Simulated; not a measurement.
# RuN (doublet): SPW92, PBE, r2SCAN, PBE0, B3LYP, wB97M-V, B2PLYP, RPA-PBE over vertical spin and charge gaps, def2-SVP

How well do these functionals follow the top wave-function level for RuN (doublet) over vertical spin and charge gaps?

Program: an electronic-structure code, Gaussian basis. Level of theory: def2-SVP, all electrons in the functionals, frozen cores in the correlation of double hybrids and RPA. These are calculated values, not measurements.

The runs, in order: SPW92, PBE, r2SCAN, PBE0, B3LYP, wB97M-V, B2PLYP, RPA-PBE, at charge 0, doublet; charge 0, quartet; charge 1, singlet; charge 1, triplet (not every functional at every point).

16 further runs of the same task are left out: 4 for a known fault of the program, 2 that didn't finish, 10 set aside as unsound or not needed.

### Step 1. The geometry

The geometry is a PBE0/def2-TZVP stationary point (not a proven minimum). No spin-orbit coupling is included. Elements past krypton take def2 core potentials.

2 atoms, charge 0, spin multiplicity 2.

Atoms are counted from 1 here; the program's logs count them from 0.

Bond lengths: Ru1–N2 1.541 Å.

No dispersion term is added; wB97M-V holds VV10 nonlocal correlation. B3LYP takes the VWN-RPA correlation.

The geometry shown and the zero of energy belong to the point charge 0, doublet. The yardstick, UCCSD(T), and other wave-function levels (R restricted, U unrestricted, valence and pair active spaces) come from earlier runs.

### Step 2. SPW92, charge 0, doublet

in.yaml reads:

```yaml
crystal:
  periodic: [false, false, false]
  atoms:
    - {symbol: Ru, position_ang: [0.000000, 0.000000, 0.000000]}
    - {symbol: N, position_ang: [0.000000, 0.000000, 1.540800]}
basis:
  gaussian: {orbitals: def2-SVP}
magnetization: {spin_polarized: true, initial_magnetization: 1}
hamiltonian: {xc: {name: SPW92}}
```

Command:

```
$ dft run in.yaml --threads 1 --pin off --events-out ev --progress --plain --max-ram 2393MiB
```

Log, shortened:

```text
Functional definition: SPW92
  name "SPW92"
  cite "Dirac, Proc. Camb. Phil. Soc. 26, 376 (1930) doi:10.1017/S0305004100016108"
  cite "Slater, Phys. Rev. 81, 385 (1951) doi:10.1103/PhysRev.81.385"
  cite "Perdew & Wang, Phys. Rev. B 45, 13244 (1992) doi:10.1103/PhysRevB.45.13244"
[...]
471 factors; their error is unknown
[...]
mean field -4051.78009514 eV, -148.9001721011 hartree, gradient 2.1e-5 eV, S^2 0.751312; 12 other end points of the search recorded, 0 dependent functions left out
reference -4051.78012920 eV, -148.9001733531 hartree; 12, 11 occupied and 33, 34 virtual orbitals, 471 factors
Total energy: -4051.78012920 eV, -148.9001733531 hartree
```

It took 3.7 s on 1 thread of Arm Neoverse V2, shared host.

From the report: ⟨S²⟩ of the determinant 0.751 (pure doublet: 0.75).

### Step 3. SPW92, charge 1, triplet

in.yaml, as its differences from that of step 2:

```diff
@@ -7,3 +7,4 @@
   gaussian: {orbitals: def2-SVP}
-magnetization: {spin_polarized: true, initial_magnetization: 1}
+total_charge: 1
+magnetization: {spin_polarized: true, initial_magnetization: 2}
 hamiltonian: {xc: {name: SPW92}}
```

Launched as before.

Log, shortened:

```text
Functional definition: SPW92
  name "SPW92"
  cite "Dirac, Proc. Camb. Phil. Soc. 26, 376 (1930) doi:10.1017/S0305004100016108"
  cite "Slater, Phys. Rev. 81, 385 (1951) doi:10.1103/PhysRev.81.385"
  cite "Perdew & Wang, Phys. Rev. B 45, 13244 (1992) doi:10.1103/PhysRevB.45.13244"
[...]
471 factors; their error is unknown
[...]
mean field -4042.64742599 eV, -148.5645527004 hartree, gradient 8.7e-6 eV, S^2 2.009800; 8 other end points of the search recorded, 0 dependent functions left out
reference -4042.64746275 eV, -148.5645540512 hartree; 12, 10 occupied and 33, 35 virtual orbitals, 471 factors
Total energy: -4042.64746275 eV, -148.5645540512 hartree
```

It took 3.2 s on 1 thread of Arm Neoverse V2, shared host.

From the report: ⟨S²⟩ of the determinant 2.010 (pure triplet: 2.00).

From charge 0, doublet: +210.6 kcal/mol.

### Step 4. PBE, charge 0, doublet

in.yaml reads:

```yaml
crystal:
  periodic: [false, false, false]
  atoms:
    - {symbol: Ru, position_ang: [0.000000, 0.000000, 0.000000]}
    - {symbol: N, position_ang: [0.000000, 0.000000, 1.540800]}
basis:
  gaussian: {orbitals: def2-SVP}
magnetization: {spin_polarized: true, initial_magnetization: 1}
hamiltonian: {xc: {name: PBE}}
output: {orbitals: {seedname: orbitals}}
```

Launched as before.

Log, shortened:

```text
Functional definition: PBE
  name "PBE"
  cite "Perdew, Burke & Ernzerhof, Phys. Rev. Lett. 77, 3865 (1996) doi:10.1103/PhysRevLett.77.3865"
  parent pbe
[...]
471 factors; their error is unknown
[...]
mean field -4067.38887574 eV, -149.4737842082 hartree, gradient 9.1e-6 eV, S^2 0.752034; 13 other end points of the search recorded, 0 dependent functions left out
reference -4067.38891503 eV, -149.4737856523 hartree; 12, 11 occupied and 33, 34 virtual orbitals, 471 factors
Total energy: -4067.38891503 eV, -149.4737856523 hartree
```

It took 9 s on 1 thread of Arm Neoverse V2, shared host.

From the report: ⟨S²⟩ of the determinant 0.752 (pure doublet: 0.75).

### Step 5. PBE, charge 0, quartet

in.yaml, as its differences from that of step 4:

```diff
@@ -7,3 +7,3 @@
   gaussian: {orbitals: def2-SVP}
-magnetization: {spin_polarized: true, initial_magnetization: 1}
+magnetization: {spin_polarized: true, initial_magnetization: 3}
 hamiltonian: {xc: {name: PBE}}
```

Launched as before.

Log, shortened:

```text
Functional definition: PBE
  name "PBE"
  cite "Perdew, Burke & Ernzerhof, Phys. Rev. Lett. 77, 3865 (1996) doi:10.1103/PhysRevLett.77.3865"
  parent pbe
[...]
471 factors; their error is unknown
[...]
mean field -4066.39607258 eV, -149.4372993650 hartree, gradient 4.7e-6 eV, S^2 3.756661; 12 other end points of the search recorded, 0 dependent functions left out
reference -4066.39611010 eV, -149.4373007439 hartree; 13, 10 occupied and 32, 35 virtual orbitals, 471 factors
Total energy: -4066.39611010 eV, -149.4373007439 hartree
```

Wall time 11 s (1 thread of Arm Neoverse V2, shared host).

From the report: ⟨S²⟩ of the determinant 3.757 (pure quartet: 3.75).

From charge 0, doublet: +22.9 kcal/mol.

### Step 6. PBE, charge 1, singlet

in.yaml, as its differences from that of step 5:

```diff
@@ -7,3 +7,4 @@
   gaussian: {orbitals: def2-SVP}
-magnetization: {spin_polarized: true, initial_magnetization: 3}
+total_charge: 1
+magnetization: {spin_polarized: true, initial_magnetization: 0}
 hamiltonian: {xc: {name: PBE}}
```

Same command.

Log, shortened:

```text
Functional definition: PBE
  name "PBE"
  cite "Perdew, Burke & Ernzerhof, Phys. Rev. Lett. 77, 3865 (1996) doi:10.1103/PhysRevLett.77.3865"
  parent pbe
[...]
471 factors; their error is unknown
[...]
mean field -4059.67665396 eV, -149.1903652853 hartree, gradient 6.0e-6 eV, S^2 0.000000; 7 other end points of the search recorded, 0 dependent functions left out
reference -4059.67669073 eV, -149.1903666368 hartree; 11, 11 occupied and 34, 34 virtual orbitals, 471 factors
Total energy: -4059.67669073 eV, -149.1903666368 hartree
```

It took 7 s on 1 thread of Arm Neoverse V2, shared host.

From the report: ⟨S²⟩ of the determinant 0.000 (pure singlet: 0.00).

From charge 0, doublet: +177.8 kcal/mol.

### Step 7. PBE, charge 1, triplet

in.yaml, as its differences from that of step 6:

```diff
@@ -8,3 +8,3 @@
 total_charge: 1
-magnetization: {spin_polarized: true, initial_magnetization: 0}
+magnetization: {spin_polarized: true, initial_magnetization: 2}
 hamiltonian: {xc: {name: PBE}}
```

Launched as before.

Log, shortened:

```text
Functional definition: PBE
  name "PBE"
  cite "Perdew, Burke & Ernzerhof, Phys. Rev. Lett. 77, 3865 (1996) doi:10.1103/PhysRevLett.77.3865"
  parent pbe
[...]
471 factors; their error is unknown
[...]
mean field -4058.67429595 eV, -149.1535293078 hartree, gradient 2.9e-5 eV, S^2 2.013844; 9 other end points of the search recorded, 0 dependent functions left out
reference -4058.67433972 eV, -149.1535309164 hartree; 12, 10 occupied and 33, 35 virtual orbitals, 471 factors
Total energy: -4058.67433972 eV, -149.1535309164 hartree
```

Run time: 6 s. Hardware: 1 thread of Arm Neoverse V2, shared host.

From the report: ⟨S²⟩ of the determinant 2.014 (pure triplet: 2.00).

From charge 0, doublet: +201.0 kcal/mol.

### Step 8. r2SCAN, charge 0, doublet

in.yaml reads:

```yaml
crystal:
  periodic: [false, false, false]
  atoms:
    - {symbol: Ru, position_ang: [0.000000, 0.000000, 0.000000]}
    - {symbol: N, position_ang: [0.000000, 0.000000, 1.540800]}
basis:
  gaussian: {orbitals: def2-SVP}
magnetization: {spin_polarized: true, initial_magnetization: 1}
hamiltonian: {xc: {name: r2SCAN}}
output: {forces: true}
```

Launched as before.

Log, shortened:

```text
Functional definition: r2SCAN
  name "r2SCAN"
  cite "Furness, Kaplan, Ning, Perdew & Sun, J. Phys. Chem. Lett. 11, 8208 (2020) doi:10.1021/acs.jpclett.0c02405"
  cite "Furness, Kaplan, Ning, Perdew & Sun, J. Phys. Chem. Lett. 11, 9248 (2020) doi:10.1021/acs.jpclett.0c03077"
  parent r2scan
[...]
471 factors; their error is unknown
[...]
mean field -4068.04638030 eV, -149.4979470551 hartree, gradient 3.8e-6 eV, S^2 0.753192; 12 other end points of the search recorded, 0 dependent functions left out
[...]
reference -4068.04640003 eV, -149.4979477804 hartree; 12, 11 occupied and 33, 34 virtual orbitals, 471 factors
Total energy: -4068.04640003 eV, -149.4979477804 hartree
Atom 0 at     0.000000     0.000000     0.000000 Å, force     0.000000    -0.000000    -1.100004 eV/Å
Atom 1 at     0.000000     0.000000     1.540800 Å, force    -0.000000     0.000000     1.100004 eV/Å
Dipole moment:    -0.000000    -0.000000    -0.386280 e Å
```

Wall time 25 s (1 thread of Arm Neoverse V2, shared host).

From the report: ⟨S²⟩ of the determinant 0.753 (pure doublet: 0.75).

### Step 9. r2SCAN, charge 0, quartet

in.yaml, as its differences from that of step 8:

```diff
@@ -7,3 +7,3 @@
   gaussian: {orbitals: def2-SVP}
-magnetization: {spin_polarized: true, initial_magnetization: 1}
+magnetization: {spin_polarized: true, initial_magnetization: 3}
 hamiltonian: {xc: {name: r2SCAN}}
```

The command is unchanged.

Log, shortened:

```text
Functional definition: r2SCAN
  name "r2SCAN"
  cite "Furness, Kaplan, Ning, Perdew & Sun, J. Phys. Chem. Lett. 11, 8208 (2020) doi:10.1021/acs.jpclett.0c02405"
  cite "Furness, Kaplan, Ning, Perdew & Sun, J. Phys. Chem. Lett. 11, 9248 (2020) doi:10.1021/acs.jpclett.0c03077"
  parent r2scan
[...]
471 factors; their error is unknown
[...]
mean field -4067.47492271 eV, -149.4769463761 hartree, gradient 4.5e-8 eV, S^2 3.765117; 10 other end points of the search recorded, 0 dependent functions left out
[...]
reference -4067.47494280 eV, -149.4769471144 hartree; 13, 10 occupied and 32, 35 virtual orbitals, 471 factors
Total energy: -4067.47494280 eV, -149.4769471144 hartree
Atom 0 at     0.000000     0.000000     0.000000 Å, force    -0.000000    -0.000000    -5.803630 eV/Å
Atom 1 at     0.000000     0.000000     1.540800 Å, force     0.000000     0.000000     5.803630 eV/Å
Dipole moment:    -0.000000    -0.000000    -0.426543 e Å
```

Run time: 20 s. Hardware: 1 thread of Arm Neoverse V2, shared host.

From the report: ⟨S²⟩ of the determinant 3.765 (pure quartet: 3.75).

From charge 0, doublet: +13.2 kcal/mol.

### Step 10. r2SCAN, charge 1, singlet

in.yaml, as its differences from that of step 9:

```diff
@@ -7,3 +7,4 @@
   gaussian: {orbitals: def2-SVP}
-magnetization: {spin_polarized: true, initial_magnetization: 3}
+total_charge: 1
+magnetization: {spin_polarized: true, initial_magnetization: 0}
 hamiltonian: {xc: {name: r2SCAN}}
```

Launched as before.

Log, shortened:

```text
Functional definition: r2SCAN
  name "r2SCAN"
  cite "Furness, Kaplan, Ning, Perdew & Sun, J. Phys. Chem. Lett. 11, 8208 (2020) doi:10.1021/acs.jpclett.0c02405"
  cite "Furness, Kaplan, Ning, Perdew & Sun, J. Phys. Chem. Lett. 11, 9248 (2020) doi:10.1021/acs.jpclett.0c03077"
  parent r2scan
[...]
471 factors; their error is unknown
[...]
mean field -4060.31409487 eV, -149.2137908067 hartree, gradient 3.9e-6 eV, S^2 0.119109; 12 other end points of the search recorded, 0 dependent functions left out
[...]
reference -4060.31410704 eV, -149.2137912541 hartree; 11, 11 occupied and 34, 34 virtual orbitals, 471 factors
Total energy: -4060.31410704 eV, -149.2137912541 hartree
Atom 0 at     0.000000     0.000000     0.000000 Å, force     0.000000    -0.000000     0.652092 eV/Å
Atom 1 at     0.000000     0.000000     1.540800 Å, force    -0.000000     0.000000    -0.652092 eV/Å
Dipole moment:    -0.000000    -0.000000    -0.544053 e Å
```

It took 22 s on 1 thread of Arm Neoverse V2, shared host.

From the report: ⟨S²⟩ of the determinant 0.119 (pure singlet: 0.00).

From charge 0, doublet: +178.3 kcal/mol.

### Step 11. r2SCAN, charge 1, triplet

in.yaml, as its differences from that of step 10:

```diff
@@ -8,4 +8,3 @@
 total_charge: 1
-magnetization: {spin_polarized: true, initial_magnetization: 0}
+magnetization: {spin_polarized: true, initial_magnetization: 2}
 hamiltonian: {xc: {name: r2SCAN}}
-output: {forces: true}
```

Launched as before.

Log, shortened:

```text
Functional definition: r2SCAN
  name "r2SCAN"
  cite "Furness, Kaplan, Ning, Perdew & Sun, J. Phys. Chem. Lett. 11, 8208 (2020) doi:10.1021/acs.jpclett.0c02405"
  cite "Furness, Kaplan, Ning, Perdew & Sun, J. Phys. Chem. Lett. 11, 9248 (2020) doi:10.1021/acs.jpclett.0c03077"
  parent r2scan
[...]
471 factors; their error is unknown
[...]
mean field -4059.61659105 eV, -149.1881580141 hartree, gradient 6.7e-6 eV, S^2 2.032079; 9 other end points of the search recorded, 0 dependent functions left out
reference -4059.61660683 eV, -149.1881585941 hartree; 12, 10 occupied and 33, 35 virtual orbitals, 471 factors
Total energy: -4059.61660683 eV, -149.1881585941 hartree
```

Wall time 21 s (1 thread of Arm Neoverse V2, shared host).

From the report: ⟨S²⟩ of the determinant 2.032 (pure triplet: 2.00).

From charge 0, doublet: +194.4 kcal/mol.

### Step 12. PBE0, charge 0, doublet

in.yaml reads:

```yaml
crystal:
  periodic: [false, false, false]
  atoms:
    - {symbol: Ru, position_ang: [0.000000, 0.000000, 0.000000]}
    - {symbol: N, position_ang: [0.000000, 0.000000, 1.540800]}
basis:
  gaussian: {orbitals: def2-SVP}
magnetization: {spin_polarized: true, initial_magnetization: 1}
hamiltonian: {xc: {name: PBE0}}
output: {forces: true, orbitals: {seedname: orbitals}}
```

Launched as before.

Log, shortened:

```text
Functional definition: PBE0
  name "PBE0"
  cite "Adamo & Barone, J. Chem. Phys. 110, 6158 (1999) doi:10.1063/1.478522"
  cite "Perdew, Burke & Ernzerhof, Phys. Rev. Lett. 77, 3865 (1996) doi:10.1103/PhysRevLett.77.3865"
  parent pbe
[...]
476 factors; integrals over basis functions are off by at most 9.6e-4 eV
[...]
mean field -4065.60138405 eV, -149.4080951004 hartree, gradient 1.3e-5 eV, S^2 0.752781; 2 other end points of the search recorded, 0 dependent functions left out
[...]
reference -4065.60141360 eV, -149.4080961860 hartree; 12, 11 occupied and 33, 34 virtual orbitals, 476 factors
Total energy: -4065.60141360 eV, -149.4080961860 hartree
Atom 0 at     0.000000     0.000000     0.000000 Å, force    -0.000000     0.000000    -0.074986 eV/Å
Atom 1 at     0.000000     0.000000     1.540800 Å, force     0.000000    -0.000000     0.074986 eV/Å
Dipole moment:    -0.000000    -0.000000    -0.395867 e Å
```

Wall time 2.6 s (1 thread of Arm Neoverse V2, shared host).

From the report: ⟨S²⟩ of the determinant 0.753 (pure doublet: 0.75).

### Step 13. PBE0, charge 0, quartet

in.yaml, as its differences from that of step 12:

```diff
@@ -7,3 +7,3 @@
   gaussian: {orbitals: def2-SVP}
-magnetization: {spin_polarized: true, initial_magnetization: 1}
+magnetization: {spin_polarized: true, initial_magnetization: 3}
 hamiltonian: {xc: {name: PBE0}}
```

The command is unchanged.

Log, shortened:

```text
Functional definition: PBE0
  name "PBE0"
  cite "Adamo & Barone, J. Chem. Phys. 110, 6158 (1999) doi:10.1063/1.478522"
  cite "Perdew, Burke & Ernzerhof, Phys. Rev. Lett. 77, 3865 (1996) doi:10.1103/PhysRevLett.77.3865"
  parent pbe
[...]
476 factors; integrals over basis functions are off by at most 9.6e-4 eV
[...]
mean field -4064.87542007 eV, -149.3814164161 hartree, gradient 3.9e-8 eV, S^2 3.764121; 2 other end points of the search recorded, 0 dependent functions left out
[...]
reference -4064.87544857 eV, -149.3814174636 hartree; 13, 10 occupied and 32, 35 virtual orbitals, 476 factors
Total energy: -4064.87544857 eV, -149.3814174636 hartree
Atom 0 at     0.000000     0.000000     0.000000 Å, force     0.000000    -0.000000    -5.069446 eV/Å
Atom 1 at     0.000000     0.000000     1.540800 Å, force    -0.000000     0.000000     5.069446 eV/Å
Dipole moment:    -0.000000    -0.000000    -0.450187 e Å
```

It took 4.2 s on 1 thread of Arm Neoverse V2, shared host.

From the report: ⟨S²⟩ of the determinant 3.764 (pure quartet: 3.75).

From charge 0, doublet: +16.7 kcal/mol.

(Continued in part 2 of 3.)
